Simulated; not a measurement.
**CH₆BNO: a spread of methods and bases**

Aim: run CH₆BNO under a spread of inputs, and see what each costs and gives.

The runs use an electronic-structure code, Gaussian basis; the settings change from run to run.

**1. The relaxed structure**

The structure was relaxed beforehand with PBE0-D4 in a triple-zeta def2 set.

SMILES `BNCO`, 10 atoms, charge 0, spin multiplicity 1.

Atoms are counted from 1 here; the program's logs count them from 0.

Bond lengths: B1–N2 1.387 Å, B1–H5 1.198 Å, B1–H6 1.196 Å, N2–C3 1.438 Å, N2–H7 1.010 Å, C3–O4 1.402 Å, C3–H8 1.095 Å, C3–H9 1.093 Å, O4–H10 0.962 Å. Angles: N2–B1–H5 118.5°, N2–B1–H6 119.2°, H5–B1–H6 122.3°, B1–N2–C3 126.3°, B1–N2–H7 120.4°, C3–N2–H7 113.3°, N2–C3–O4 112.7°, N2–C3–H8 107.2°, N2–C3–H9 110.7°, O4–C3–H8 112.2°, O4–C3–H9 105.2°, H8–C3–H9 108.9°, C3–O4–H10 107.9°.

**2. wB97X/cc-pVTZ**

This run has charge -1, multiplicity 2.

The input, in.yaml:

```yaml
crystal:
  periodic: [false, false, false]
  atoms:
    - {symbol: B, position_ang: [-1.087767, 0.980714, -0.543655]}
    - {symbol: N, position_ang: [-0.093618, 0.544142, 0.318993]}
    - {symbol: C, position_ang: [0.366089, -0.810080, 0.472672]}
    - {symbol: O, position_ang: [1.704825, -0.973934, 0.088670]}
    - {symbol: H, position_ang: [-1.641958, 0.172661, -1.233422]}
    - {symbol: H, position_ang: [-1.361510, 2.144327, -0.576459]}
    - {symbol: H, position_ang: [0.401937, 1.203237, 0.902055]}
    - {symbol: H, position_ang: [-0.310641, -1.449787, -0.103804]}
    - {symbol: H, position_ang: [0.330560, -1.113498, 1.521902]}
    - {symbol: H, position_ang: [1.775185, -0.748883, -0.843953]}
basis:
  gaussian: {orbitals: cc-pVTZ}
total_charge: -1
magnetization: {spin_polarized: true, initial_magnetization: 1}
hamiltonian: {xc: {name: wB97X}}
output: {forces: true}
```

On the command line:

```console
$ dft run in.yaml --threads 2 --pin off --events-out ev --progress --plain --max-ram 4352MiB
```

Log, cut to the lines that bear on the results:

```text
Functional definition: wB97X
  name "wB97X"
  cite "Chai & Head-Gordon, J. Chem. Phys. 128, 084106 (2008) doi:10.1063/1.2834918"
  cite "Becke, J. Chem. Phys. 107, 8554 (1997) doi:10.1063/1.475007"
[...]
  # The coefficients of nought are those of the uniform gas.
[...]
      + exact_x_lr(omega)
[...]
      + integral(e_c_pw_opposite_spin*poly(b97_u_opposite, 1, cos1, cos2, cos3, cos4))
1078 factors; their error is unknown
258 factors; integrals over basis functions are off by at most 1.5e-5 eV
[...]
mean field -5347.34423029 eV, -196.5112759029 hartree, gradient 4.9e-5 eV, S^2 0.754551; 2 other end points of the search recorded, 0 dependent functions left out
[...]
reference -5347.34420601 eV, -196.5112750108 hartree; 17, 16 occupied and 187, 188 virtual orbitals, 1078 factors
Total energy: -5347.34420601 eV, -196.5112750108 hartree
Atom 0 at    -1.087767     0.980714    -0.543655 Å, force    -2.586381     1.146920    -2.395587 eV/Å
Atom 1 at    -0.093618     0.544142     0.318993 Å, force     3.094229    -2.108348     2.629139 eV/Å
Atom 2 at     0.366089    -0.810080     0.472672 Å, force    -1.170861     1.822746     0.051824 eV/Å
Atom 3 at     1.704825    -0.973934     0.088670 Å, force     1.169817    -0.647786    -0.330372 eV/Å
Atom 4 at    -1.641958     0.172661    -1.233422 Å, force    -0.205677    -0.262554    -0.251758 eV/Å
Atom 5 at    -1.361510     2.144327    -0.576459 Å, force    -0.123652     0.385437    -0.014373 eV/Å
Atom 6 at     0.401937     1.203237     0.902055 Å, force    -0.092457    -0.253971    -0.083535 eV/Å
Atom 7 at    -0.310641    -1.449787    -0.103804 Å, force     0.011307     0.007448    -0.001102 eV/Å
Atom 8 at     0.330560    -1.113498     1.521902 Å, force     0.151075    -0.269991     0.204334 eV/Å
Atom 9 at     1.775185    -0.748883    -0.843953 Å, force    -0.247400     0.180099     0.191430 eV/Å
Dipole moment:     1.168125    -0.845307     0.537446 e Å
```

Wall time 21 s (2 threads of Arm Neoverse V1, shared host); peak memory 0.63 GiB.

Largest force 4.575 eV/Å, ⟨S²⟩ 0.755.

**3. wB97X/def2-mTZVPP**

This run has atoms shaken by 0.03 Å, a point charge of 0.50 e beside it, the search for lower states set to light.

The input, in.yaml:

```yaml
crystal:
  periodic: [false, false, false]
  atoms:
    - {symbol: B, position_ang: [-1.081508, 0.998981, -0.507242]}
    - {symbol: N, position_ang: [-0.069806, 0.518418, 0.298199]}
    - {symbol: C, position_ang: [0.335421, -0.773971, 0.481315]}
    - {symbol: O, position_ang: [1.753322, -0.966319, 0.125406]}
    - {symbol: H, position_ang: [-1.633344, 0.185612, -1.218720]}
    - {symbol: H, position_ang: [-1.413156, 2.161334, -0.548729]}
    - {symbol: H, position_ang: [0.439487, 1.218389, 0.879523]}
    - {symbol: H, position_ang: [-0.320631, -1.418995, -0.094387]}
    - {symbol: H, position_ang: [0.318407, -1.107228, 1.495736]}
    - {symbol: H, position_ang: [1.766275, -0.740326, -0.854097]}
basis:
  gaussian: {orbitals: def2-mTZVPP, point_charges: [{charge: 0.50, position_ang: [4.460, -0.126, 0.511]}]}
hamiltonian: {xc: {name: wB97X}}
scf: {lower_state_search: light}
output: {forces: true}
```

Same command.

Log, cut to the lines that bear on the results:

```text
Functional definition: wB97X
  name "wB97X"
  cite "Chai & Head-Gordon, J. Chem. Phys. 128, 084106 (2008) doi:10.1063/1.2834918"
  cite "Becke, J. Chem. Phys. 107, 8554 (1997) doi:10.1063/1.475007"
[...]
  # The coefficients of nought are those of the uniform gas.
[...]
      + exact_x_lr(omega)
[...]
      + integral(e_c_pw_opposite_spin*poly(b97_u_opposite, 1, cos1, cos2, cos3, cos4))
1011 factors; their error is unknown
259 factors; integrals over basis functions are off by at most 9.9e-6 eV
[...]
mean field -5349.34544352 eV, -196.5848191327 hartree, gradient 1.1e-5 eV, S^2 0.000000; 0 other end points of the search recorded, 0 dependent functions left out
[...]
reference -5349.34541147 eV, -196.5848179548 hartree; 16, 16 occupied and 100, 100 virtual orbitals, 1011 factors
Total energy: -5349.34541147 eV, -196.5848179548 hartree
Atom 0 at    -1.081508     0.998981    -0.507242 Å, force    -1.020123    -0.102771    -1.107213 eV/Å
Atom 1 at    -0.069806     0.518418     0.298199 Å, force     0.573424     3.559104     1.153780 eV/Å
Atom 2 at     0.335421    -0.773971     0.481315 Å, force     1.679307    -2.081745    -0.248218 eV/Å
Atom 3 at     1.753322    -0.966319     0.125406 Å, force    -0.932028     0.698205    -2.095459 eV/Å
Atom 4 at    -1.633344     0.185612    -1.218720 Å, force     0.067836     0.224881     0.228587 eV/Å
Atom 5 at    -1.413156     2.161334    -0.548729 Å, force     0.342267    -0.327340     0.197538 eV/Å
Atom 6 at     0.439487     1.218389     0.879523 Å, force    -0.625290    -0.967723    -0.569467 eV/Å
Atom 7 at    -0.320631    -1.418995    -0.094387 Å, force     0.087141    -0.306374    -0.289415 eV/Å
Atom 8 at     0.318407    -1.107228     1.495736 Å, force    -0.123570    -0.081701     0.915671 eV/Å
Atom 9 at     1.766275    -0.740326    -0.854097 Å, force     0.168837    -0.517956     1.789969 eV/Å
Dipole moment:    -0.241308     0.089481     0.010166 e Å
```

It took 4.9 s on 2 threads of Arm Neoverse V1, shared host.

Largest force 3.785 eV/Å, dipole 1.24 D.

**4. r2SCAN50/x2c-TZVPPall**

Set apart from the defaults: charge +1, multiplicity 2, atoms shaken by 0.15 Å, D4 dispersion.

The input, in.yaml:

```yaml
crystal:
  periodic: [false, false, false]
  atoms:
    - {symbol: B, position_ang: [-0.850176, 1.238195, -0.600972]}
    - {symbol: N, position_ang: [-0.169948, 0.614725, 0.483870]}
    - {symbol: C, position_ang: [0.519174, -1.053805, 0.495020]}
    - {symbol: O, position_ang: [1.829054, -0.768495, 0.185065]}
    - {symbol: H, position_ang: [-1.711021, 0.010757, -1.175963]}
    - {symbol: H, position_ang: [-1.510045, 2.281147, -0.535573]}
    - {symbol: H, position_ang: [0.595786, 1.262784, 0.959416]}
    - {symbol: H, position_ang: [-0.206037, -1.402243, -0.084278]}
    - {symbol: H, position_ang: [0.244994, -1.132236, 1.626134]}
    - {symbol: H, position_ang: [1.837966, -0.688307, -0.788793]}
basis:
  gaussian: {orbitals: x2c-TZVPPall}
total_charge: 1
magnetization: {spin_polarized: true, initial_magnetization: 1}
hamiltonian: {xc: {name: r2SCAN50}, dispersion: d4}
output: {forces: true}
```

Same command.

Log, cut to the lines that bear on the results:

```text
Functional definition: r2SCAN50
  name "r2SCAN50"
  cite "Bursch, Neugebauer, Ehlert & Grimme, J. Chem. Phys. 156, 134105 (2022) doi:10.1063/5.0086040"
  cite "Furness, Kaplan, Ning, Perdew & Sun, J. Phys. Chem. Lett. 11, 8208 (2020) doi:10.1021/acs.jpclett.0c02405"
  cite "Furness, Kaplan, Ning, Perdew & Sun, J. Phys. Chem. Lett. 11, 9248 (2020) doi:10.1021/acs.jpclett.0c03077"
  parent r2scan
[...]
1131 factors; their error is unknown
[...]
mean field -5335.99829831 eV, -196.0943205934 hartree, gradient 1.2e-5 eV, S^2 0.862504; 2 other end points of the search recorded, 0 dependent functions left out
[...]
reference -5335.99830673 eV, -196.0943209028 hartree; 16, 15 occupied and 192, 193 virtual orbitals, 1131 factors
Total energy: -5336.03917036 eV, -196.0958226135 hartree
Relativity: scalar
Atom 0 at    -0.850176     1.238195    -0.600972 Å, force    -1.580429    -1.955848     3.005399 eV/Å
Atom 1 at    -0.169948     0.614725     0.483870 Å, force     1.901320     2.636484    -1.223182 eV/Å
Atom 2 at     0.519174    -1.053805     0.495020 Å, force     2.986383     5.249623     6.066165 eV/Å
Atom 3 at     1.829054    -0.768495     0.185065 Å, force    -3.773949    -1.412470    -1.019685 eV/Å
Atom 4 at    -1.711021     0.010757    -1.175963 Å, force     1.379715     1.698715    -0.174972 eV/Å
Atom 5 at    -1.510045     2.281147    -0.535573 Å, force     0.644832    -0.985569    -0.569614 eV/Å
Atom 6 at     0.595786     1.262784     0.959416 Å, force    -1.813188    -2.051229    -1.591747 eV/Å
Atom 7 at    -0.206037    -1.402243    -0.084278 Å, force    -1.879472    -2.225341    -3.055489 eV/Å
Atom 8 at     0.244994    -1.132236     1.626134 Å, force     1.510735    -0.775842    -2.465921 eV/Å
Atom 9 at     1.837966    -0.688307    -0.788793 Å, force     0.624053    -0.178522     1.029046 eV/Å
Dipole moment:    -0.432227     0.183031    -0.359054 e Å
```

It took 25 s on 2 threads of Arm Neoverse V1, shared host; peak memory 0.72 GiB.

Largest force 8.560 eV/Å, ⟨S²⟩ 0.863. The spin excess of 0.11 shows a contaminated determinant.

**5. revPBE0/6-31G**

Set apart from the defaults: a point charge of 1.00 e beside it, high accuracy, the search for lower states set to off.

The input, in.yaml:

```yaml
crystal:
  periodic: [false, false, false]
  atoms:
    - {symbol: B, position_ang: [-1.087767, 0.980714, -0.543655]}
    - {symbol: N, position_ang: [-0.093618, 0.544142, 0.318993]}
    - {symbol: C, position_ang: [0.366089, -0.810080, 0.472672]}
    - {symbol: O, position_ang: [1.704825, -0.973934, 0.088670]}
    - {symbol: H, position_ang: [-1.641958, 0.172661, -1.233422]}
    - {symbol: H, position_ang: [-1.361510, 2.144327, -0.576459]}
    - {symbol: H, position_ang: [0.401937, 1.203237, 0.902055]}
    - {symbol: H, position_ang: [-0.310641, -1.449787, -0.103804]}
    - {symbol: H, position_ang: [0.330560, -1.113498, 1.521902]}
    - {symbol: H, position_ang: [1.775185, -0.748883, -0.843953]}
basis:
  gaussian: {orbitals: 6-31G, point_charges: [{charge: 1.00, position_ang: [6.121, 0.507, -0.370]}]}
hamiltonian: {xc: {name: revPBE0}}
accuracy: high
scf: {lower_state_search: off}
output: {forces: true}
```

Launched as before.

Log, cut to the lines that bear on the results:

```text
Functional definition: revPBE0
  name "revPBE0"
  cite "Zhang & Yang, Phys. Rev. Lett. 80, 890 (1998) doi:10.1103/PhysRevLett.80.890"
  cite "Adamo & Barone, J. Chem. Phys. 110, 6158 (1999) doi:10.1063/1.478522"
  cite "Perdew, Burke & Ernzerhof, Phys. Rev. Lett. 77, 3865 (1996) doi:10.1103/PhysRevLett.77.3865"
[...]
1277 factors; integrals over basis functions are off by at most 3.6e-9 eV
[...]
mean field -5344.50188577 eV, -196.4068216685 hartree, gradient 3.9e-8 eV, S^2 0.000000; 0 other end points of the search recorded, 0 dependent functions left out
[...]
reference -5344.50188807 eV, -196.4068217533 hartree; 16, 16 occupied and 32, 32 virtual orbitals, 1277 factors
Total energy: -5344.50188807 eV, -196.4068217533 hartree
Atom 0 at    -1.087767     0.980714    -0.543655 Å, force    -0.619799     0.264867    -0.437044 eV/Å
Atom 1 at    -0.093618     0.544142     0.318993 Å, force     0.503393     0.202875     0.218628 eV/Å
Atom 2 at     0.366089    -0.810080     0.472672 Å, force    -1.456679    -0.403206     0.777232 eV/Å
Atom 3 at     1.704825    -0.973934     0.088670 Å, force     1.533134    -0.102989     0.020316 eV/Å
Atom 4 at    -1.641958     0.172661    -1.233422 Å, force    -0.003619     0.030033    -0.015873 eV/Å
Atom 5 at    -1.361510     2.144327    -0.576459 Å, force    -0.000533    -0.013574    -0.030827 eV/Å
Atom 6 at     0.401937     1.203237     0.902055 Å, force    -0.041154     0.138884     0.161635 eV/Å
Atom 7 at    -0.310641    -1.449787    -0.103804 Å, force     0.015011    -0.043899     0.029621 eV/Å
Atom 8 at     0.330560    -1.113498     1.521902 Å, force     0.001840    -0.056612    -0.020998 eV/Å
Atom 9 at     1.775185    -0.748883    -0.843953 Å, force     0.109521     0.026327    -0.747116 eV/Å
Dipole moment:    -0.130787     0.046832    -0.003827 e Å
Checks for a lower state left out: stability, starts, cluster_reference, orbital_swaps, neighbouring_geometries, increment
```

Run time: 2.1 s. Hardware: 2 threads of Arm Neoverse V1, shared host.

Largest force 1.700 eV/Å, dipole 0.67 D.

(Part 1 of 2 ends here.)
